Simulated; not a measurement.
**The first electron to leave Po¹²⁺**

Aim: remove one electron from each of the outer sub-shells of Po¹²⁺ ([Xe] 4f14 5d4) in turn, let the ion relax, and find the cheapest removal. The parent's configuration is the lowest that an earlier search found at this level.

Method: scalar-relativistic Kohn-Sham, r2SCAN, spin-polarised, spherical densities, finite nucleus; open shells are filled with parallel spins first. Code: a radial shooting solver on a logarithmic mesh, Libxc functionals.

1 further run of the same task is left out (set aside as unsound or not needed).

## 1. The atom as given

* element: polonium (Z = 84)
* charge: +12
* electrons: 72
* configuration: [Xe] 4f14 5d4
* nuclear rms radius: 5.5628 fm

The outer shells:

Po¹²⁺
```
[Xe] core
4f [↑↓][↑↓][↑↓][↑↓][↑↓][↑↓][↑↓]
5d [↑ ][↑ ][↑ ][↑ ][  ]
```

In the logs a row gives level, spin channel, occupation and eigenvalue; Etot, Ekin, Encl (electron-nucleus), Eh (Hartree) and Exc are energies, all in hartree; err is the last residual, it the number of iterations.

## 2. The parent, Po¹²⁺

The parent was computed earlier with the same settings: E = -22144.959780 hartree. Its outer levels (eV):

| level | occupation | energy (eV) |
| --- | --- | --- |
| 4f up | 7 | -386.29 |
| 4f down | 7 | -385.19 |
| 5s up | 1 | -379.10 |
| 5s down | 1 | -374.31 |
| 5p up | 3 | -308.98 |
| 5p down | 3 | -303.21 |
| 5d up | 4 | -225.40 |
| 5d down | 0 | -218.67 |

## 3. Remove 5d: [Xe] 4f14 5d3

Settings of this run:

```text
Z 84
configuration [Xe] 4f14 5d3
relativity scalar-relativistic
functional r2scan,r2scan
spin polarised
nucleus finite rms 5.5628 fm
c 137.035999084
```

What it wrote:

```text
1s      1   1.0000       -3438.57985581
2s      1   1.0000        -629.16888555
2p      1   3.0000        -538.06914405
3s      1   1.0000        -159.85861191
3p      1   3.0000        -133.81325627
3d      1   5.0000        -107.98628120
4s      1   1.0000         -44.15468317
4p      1   3.0000         -35.57249300
4d      1   5.0000         -25.83421504
4f      1   7.0000         -15.15673012
5s      1   1.0000         -14.80352128
5p      1   3.0000         -12.19378690
5d      1   3.0000          -9.07179247
1s      2   1.0000       -3438.58047286
2s      2   1.0000        -629.13939143
2p      2   3.0000        -538.04544042
3s      2   1.0000        -159.85347921
3p      2   3.0000        -133.80584467
3d      2   5.0000        -107.96778177
4s      2   1.0000         -44.13179199
4p      2   3.0000         -35.55271032
4d      2   5.0000         -25.80914657
4f      2   7.0000         -15.12450014
5s      2   1.0000         -14.66509393
5p      2   3.0000         -12.02657142
5d      2   0.0000          -8.87323197
Etot -22136.287784317195
Ekin 25188.043393064792
Encl -54756.37924287935
Eh 7826.554695294031
Exc -394.5066297966644
err 1.3796193544887537e-06
it 12
```

E − E(parent) = 235.98 eV.

## 4. Remove 5p: [Kr] 4d10 4f14 5s2 5p5 5d4

Input: that of step 3 with these lines changed.

```diff
@@ -1,3 +1,3 @@
 Z 84
-configuration [Xe] 4f14 5d3
+configuration [Kr] 4d10 4f14 5s2 5p5 5d4
 relativity scalar-relativistic
```

What it wrote:

```text
1s      1   1.0000       -3438.72485134
2s      1   1.0000        -629.27751825
2p      1   3.0000        -538.17998303
3s      1   1.0000        -159.95623221
3p      1   3.0000        -133.91217731
3d      1   5.0000        -108.08584088
4s      1   1.0000         -44.25759318
4p      1   3.0000         -35.67410944
4d      1   5.0000         -25.93613669
4f      1   7.0000         -15.25934955
5s      1   1.0000         -14.91586028
5p      1   3.0000         -12.30139394
5d      1   4.0000          -9.16675593
1s      2   1.0000       -3438.71370327
2s      2   1.0000        -629.23519967
2p      2   3.0000        -538.14077582
3s      2   1.0000        -159.94540875
3p      2   3.0000        -133.89674697
3d      2   5.0000        -108.05476557
4s      2   1.0000         -44.21562681
4p      2   3.0000         -35.63700908
4d      2   5.0000         -25.89020660
4f      2   7.0000         -15.20082797
5s      2   1.0000         -14.64651817
5p      2   2.0000         -11.99696760
5d      2   0.0000          -8.84169203
Etot -22133.39785241755
Ekin 25184.60967526318
Encl -54743.693341148246
Eh 7820.181619245827
Exc -394.495805778311
err 2.284832785189606e-06
it 11
```

E − E(parent) = 314.62 eV.

## 5. Remove 5s: [Kr] 4d10 4f14 5s1 5p6 5d4

Settings of this run:

```text
Z 84
configuration [Kr] 4d10 4f14 5s1 5p6 5d4
relativity scalar-relativistic
functional r2scan,r2scan
spin polarised
nucleus finite rms 5.5628 fm
c 137.035999084
```

What it wrote:

```text
1s      1   1.0000       -3438.80467991
2s      1   1.0000        -629.35478040
2p      1   3.0000        -538.25479213
3s      1   1.0000        -160.03408782
3p      1   3.0000        -133.98956075
3d      1   5.0000        -108.16357112
4s      1   1.0000         -44.33492091
4p      1   3.0000         -35.75096074
4d      1   5.0000         -26.01242856
4f      1   7.0000         -15.33415980
5s      1   1.0000         -14.96298340
5p      1   3.0000         -12.33879709
5d      1   4.0000          -9.19306003
1s      2   1.0000       -3438.79519938
2s      2   1.0000        -629.30926316
2p      2   3.0000        -538.21660523
3s      2   1.0000        -160.02086391
3p      2   3.0000        -133.97278948
3d      2   5.0000        -108.13111465
4s      2   1.0000         -44.28783969
4p      2   3.0000         -35.70765940
4d      2   5.0000         -25.95861535
4f      2   7.0000         -15.26841215
5s      2   0.0000         -14.67332901
5p      2   3.0000         -12.03211806
5d      2   0.0000          -8.88715107
Etot -22130.754468417148
Ekin 25180.329956383484
Encl -54732.01814660449
Eh 7815.266728574979
Exc -394.333006771125
err 4.877938039160053e-06
it 11
```

E − E(parent) = 386.55 eV.

## 6. Remove 4f: [Xe] 4f13 5d4

Settings of this run:

```text
Z 84
configuration [Xe] 4f13 5d4
relativity scalar-relativistic
functional r2scan,r2scan
spin polarised
nucleus finite rms 5.5628 fm
c 137.035999084
```

What it wrote:

```text
1s      1   1.0000       -3439.22489858
2s      1   1.0000        -629.87529579
2p      1   3.0000        -538.76722777
3s      1   1.0000        -160.66720023
3p      1   3.0000        -134.62144517
3d      1   5.0000        -108.78744847
4s      1   1.0000         -44.84058304
4p      1   3.0000         -36.22418556
4d      1   5.0000         -26.46400906
4f      1   7.0000         -15.79236179
5s      1   1.0000         -15.07988255
5p      1   3.0000         -12.42757348
5d      1   4.0000          -9.25640951
1s      2   1.0000       -3439.22559497
2s      2   1.0000        -629.83388913
2p      2   3.0000        -538.73359640
3s      2   1.0000        -160.61279785
3p      2   3.0000        -134.56259965
3d      2   5.0000        -108.72505068
4s      2   1.0000         -44.73819826
4p      2   3.0000         -36.12969984
4d      2   5.0000         -26.36315369
4f      2   6.0000         -15.67807753
5s      2   1.0000         -14.87322807
5p      2   3.0000         -12.19272953
5d      2   0.0000          -8.99242717
Etot -22130.05053588579
Ekin 25182.574390263442
Encl -54703.083252889206
Eh 7783.914780849464
Exc -393.4564541094915
err 2.124635934913116e-06
it 11
```

E − E(parent) = 405.70 eV.

## 7. What came out

| case | final configuration | Δ-SCF (eV) | −ε of the level emptied (eV) |
| --- | --- | --- | --- |
| remove 5d | [Xe] 4f14 5d3 | 235.98 | 225.40 |
| remove 5p | [Kr] 4d10 4f14 5s2 5p5 5d4 | 314.62 | 303.21 |
| remove 5s | [Kr] 4d10 4f14 5s1 5p6 5d4 | 386.55 | 374.31 |
| remove 4f | [Xe] 4f13 5d4 | 405.70 | 385.19 |

**Reading.** The 5d electron leaves first, at 235.98 eV; the next cheapest, 5p, costs 314.62 eV. 5d is also the highest occupied level of the parent. NIST lists 235 eV (theoretical), between the same two configurations. Open shells are spherical and high-spin; term and fine-structure splittings are not resolved. Spin-orbit splitting is averaged out at the scalar-relativistic level.

Timing: 5 timed runs behind this took 0.34 to 0.36 s of wall time each (median 0.34 s), on one thread (processor not recorded).
